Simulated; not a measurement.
# In3H2Pt9Se: reference runs

How does In3H2Pt9Se come out in PBE? The cell is run as given.

Everything below comes from runs of the program. Logs are shortened: lines on timing, memory, paths and dates and some standing lists are left out, and cuts for length are marked.

### 1 The cell of the first run

The cell holds a slab with vacuum, 15 atoms: a = 5.640 Å, b = 5.640 Å, c = 23.817 Å, α = 90.00°, β = 90.00°, γ = 120.00°.

### 2 Single point, PBE

Contents of input.yaml:

```yaml
crystal:
  lattice:
    - [5.6398836867, 0.0, 0.0]
    - [-2.8199418434, 4.8842825471, 0.0]
    - [0.0, 0.0, 23.8169457471]
  atoms:
    - { symbol: In, position: [0.6666666667, 0.3333333333, 0.3358952943] }
    - { symbol: Pt, position: [0.6666666667, 0.8333333333, 0.3358952943] }
    - { symbol: Pt, position: [0.1666666667, 0.8333333333, 0.3358952943] }
    - { symbol: Pt, position: [0.1666666667, 0.3333333333, 0.3358952943] }
    - { symbol: In, position: [0.3333333333, 0.6666666667, 0.4325690197] }
    - { symbol: Pt, position: [0.3333333333, 0.1666666667, 0.4325690197] }
    - { symbol: Pt, position: [0.8333333333, 0.1666666667, 0.4325690197] }
    - { symbol: Pt, position: [0.8333333333, 0.6666666667, 0.4325690197] }
    - { symbol: In, position: [0.0, 0.0, 0.5292427451] }
    - { symbol: Pt, position: [0.0, 0.5, 0.5292427451] }
    - { symbol: Pt, position: [0.5, 0.5, 0.5292427451] }
    - { symbol: Pt, position: [0.5, 0.0, 0.5292427451] }
    - { symbol: Se, position: [1.0681812756, 0.1246271601, 0.6520922503] }
    - { symbol: H, position: [0.8632344087, -0.13951611, 0.6825789469] }
    - { symbol: H, position: [0.8333333333, 0.1666666667, 0.6316908098] }
hamiltonian:
  xc: pbe
  pseudopotentials: { kind: paw }
kpoints:
  mp_grid: { grid: [6, 6, 1] }
scf:
  occupations: { method: fermi_dirac, width: 0.05 }
output:
  forces: true
  eigenvalues: true
efield:
  axis: 3
  dipole_correction: true
  ramp_width: 0.04
```

Potentials or basis: built-in PAW.

Started as:

```bash
$ dft run input.yaml --threads 4 --pin off --max-ram 11264MiB --backend cpu --events-out ev --progress --plain --runs-dir out
```

Output:

```text
Warning: RAYON_NUM_THREADS=4 ignored (pool sized by the plan → 4); use --threads N
Engine: dft, aarch64-unknown-linux-gnu
Pseudopotentials: kind: paw
[... 87 lines left out ...]
  k-point 1: bands = ["-94.6888", "-94.6772", "-94.6755", "-94.3352", "-94.3241", "-94.3227", "-94.3203", "-94.3115", "-94.3101", "-49.1161", "-48.9947", "-48.9821", "-48.9728", "-48.9625", "-48.9609", "-48.8478", "-48.8376", "-48.8270", "-48.7773", "-48.7624", "-48.6900", "-48.6810", "-48.6703", "-48.6641", "-48.5648", "-48.5520", "-48.5347", "-48.5233", "-48.5224", "-48.5098", "-48.4603", "-48.4404", "-48.4360", "-48.4310", "-48.4196", "-48.4185", "-45.1963", "-45.1842", "-45.0265", "-44.9635", "-44.9349", "-11.1022", "-11.0927", "-11.0682", "-11.0332", "-11.0299", "-11.0208", "-10.7589", "-10.7449", "-10.7319", "-10.7217", "-10.7128", "-10.6811", "-10.6738", "-10.6435", "-10.6399", "-10.6131", "-6.1687", "-4.3548", "-3.8677", "-2.8103", "-2.6278", "-2.3439", "-2.2133", "-1.8923", "-1.8308", "-1.5783", "-1.4218", "-1.3529", "-1.3230", "-1.2490", "-1.1722", "-0.9342", "-0.7532", "-0.6738", "-0.3568", "-0.1167", "-0.0273", "0.1016", "0.1605", "0.2586", "0.2956", "0.7244", "0.8013", "0.8426", "0.9394", "1.0128", "1.0796", "1.4144", "1.4956", "1.5399", "1.6645", "1.7936", "1.8862", "1.9290", "2.0193", "2.2026", "2.3075", "2.4207", "2.5186", "2.5798", "2.6443", "2.7422", "2.8606", "2.9068", "3.0435", "3.1079", "3.2468", "3.3711", "3.4819", "3.6838", "4.0879", "4.2619", "4.3553", "4.9981", "5.3414", "5.6441", "5.7712", "6.1684", "6.4954", "7.1443", "7.3748", "7.6721", "8.0080", "8.0293", "8.3146", "8.4339", "8.8438", "9.0676", "9.2968", "9.4170", "9.7160"]
  k-point 2: bands = ["-94.6871", "-94.6773", "-94.6770", "-94.3335", "-94.3252", "-94.3209", "-94.3207", "-94.3136", "-94.3101", "-49.0834", "-48.9885", "-48.9781", "-48.9665", "-48.9617", "-48.9441", "-48.8868", "-48.8632", "-48.8290", "-48.7482", "-48.7328", "-48.6755", "-48.6597", "-48.6546", "-48.6408", "-48.5861", "-48.5777", "-48.5738", "-48.5661", "-48.5285", "-48.5142", "-48.4544", "-48.4412", "-48.4365", "-48.4304", "-48.4232", "-48.4194", "-45.1963", "-45.1842", "-45.0265", "-44.9635", "-44.9349", "-11.0924", "-11.0620", "-11.0459", "-11.0241", "-11.0195", "-11.0142", "-10.7434", "-10.7308", "-10.7241", "-10.7110", "-10.6990", "-10.6655", "-10.6552", "-10.6394", "-10.6253", "-10.5984", "-5.5436", "-3.9133", "-3.7057", "-2.8810", "-2.8010", "-2.2755", "-2.1116", "-1.9281", "-1.6495", "-1.5981", "-1.5621", "-1.2685", "-1.1206", "-1.0037", "-1.0000", "-0.8736", "-0.6640", "-0.5503", "-0.2883", "-0.2173", "-0.1817", "-0.0873", "-0.0706", "0.0850", "0.3730", "0.4182", "0.5058", "0.7559", "0.8274", "0.9439", "0.9993", "1.0747", "1.1145", "1.2333", "1.3537", "1.4688", "1.5786", "1.5887", "1.7079", "1.7469", "1.8772", "1.8947", "2.1451", "2.2027", "2.2287", "2.3376", "2.4062", "2.6007", "2.6778", "2.9308", "3.0455", "3.2354", "3.4267", "3.6098", "4.0821", "4.6732", "4.9385", "5.3084", "5.3604", "5.8301", "6.5180", "6.7169", "7.0154", "7.7058", "7.9033", "8.1953", "8.3626", "8.7063", "8.8733", "9.1262", "9.2347", "9.4903", "9.7419", "9.9365", "10.2506"]
  k-point 19: bands = ["-94.6850", "-94.6810", "-94.6754", "-94.3330", "-94.3233", "-94.3232", "-94.3193", "-94.3146", "-94.3105", "-49.0620", "-48.9826", "-48.9785", "-48.9661", "-48.9594", "-48.9174", "-48.9140", "-48.8927", "-48.8282", "-48.7348", "-48.7175", "-48.6377", "-48.6312", "-48.6241", "-48.6215", "-48.6196", "-48.6179", "-48.6083", "-48.6023", "-48.5302", "-48.5160", "-48.4507", "-48.4400", "-48.4366", "-48.4334", "-48.4245", "-48.4195", "-45.1963", "-45.1842", "-45.0265", "-44.9635", "-44.9349", "-11.0885", "-11.0496", "-11.0342", "-11.0202", "-11.0118", "-11.0079", "-10.7461", "-10.7302", "-10.7157", "-10.7044", "-10.6800", "-10.6589", "-10.6514", "-10.6345", "-10.6130", "-10.5927", "-4.7047", "-4.5159", "-3.2908", "-3.0940", "-2.6229", "-2.3401", "-2.2734", "-1.9874", "-1.6536", "-1.6277", "-1.2672", "-1.0624", "-1.0362", "-0.8438", "-0.8385", "-0.8001", "-0.7927", "-0.6039", "-0.3726", "-0.2924", "-0.2535", "-0.1387", "0.0500", "0.3128", "0.3235", "0.3349", "0.4273", "0.5418", "0.6310", "0.6612", "0.7936", "0.9700", "1.0319", "1.0681", "1.0795", "1.3734", "1.4901", "1.4904", "1.6037", "1.6213", "1.6344", "1.6672", "1.8197", "1.8975", "2.0532", "2.0982", "2.2420", "2.4849", "2.6091", "2.8326", "3.0441", "3.2311", "3.6259", "3.7179", "4.0150", "4.5178", "5.0990", "5.4871", "5.9603", "6.2154", "6.6039", "6.8625", "7.2226", "7.3536", "8.2255", "8.6903", "8.8674", "9.2807", "9.3976", "9.4769", "9.5184", "9.5966", "9.6517", "9.7292", "9.8676"]
```

It took 55 s on 4 threads of Arm Neoverse V1, shared host; peak memory 2.6 GiB.

What came out:

* Free energy: -135001.0528 eV
* Largest force: 1.272 eV/Å
* Band gap on the k mesh: none (metal or under the smearing width)
* Work function of the upper face: 4.16 eV
* Work function of the lower face: 5.10 eV
* Dipole across the slab: 0.143 e·Å

Forces on the atoms (eV/Å):
```
In   0.000  0.000 -1.078
Pt  -0.018 -0.008 -0.030
Pt   0.018 -0.008 -0.024
Pt  -0.003  0.021 -0.033
In   0.005 -0.003 -0.020
Pt  -0.046 -0.020 -0.064
Pt   0.038 -0.019 -0.071
Pt  -0.004  0.028 -0.066
In   0.087 -0.161  0.874
Pt   0.038  0.112 -0.033
Pt  -0.044  0.089 -0.016
Pt   0.031 -0.107  0.023
Se  -1.020 -0.505  0.568
H    0.214  0.644 -0.326
H    0.706 -0.062  0.295
```

Levels at points of the mesh, in eV from the Fermi level:
| k point | band 106 | band 107 | band 108 | band 109 | band 110 | band 111 | band 112 | band 113 |
| --- | --- | --- | --- | --- | --- | --- | --- | --- |
| (0.00, 0.00, 0.00) | -0.18 | -0.10 | -0.09 | 0.25 | 0.55 | 0.56 | 0.62 | 1.07 |
| (0.00, -0.50, 0.00) | -0.78 | -0.54 | -0.35 | -0.16 | 0.24 | 0.27 | 0.61 | 1.07 |
| (-0.50, 0.00, 0.00) | -0.78 | -0.55 | -0.35 | -0.16 | 0.24 | 0.32 | 0.62 | 1.16 |
| (-0.50, -0.50, 0.00) | -0.78 | -0.56 | -0.34 | -0.16 | 0.24 | 0.33 | 0.63 | 1.13 |
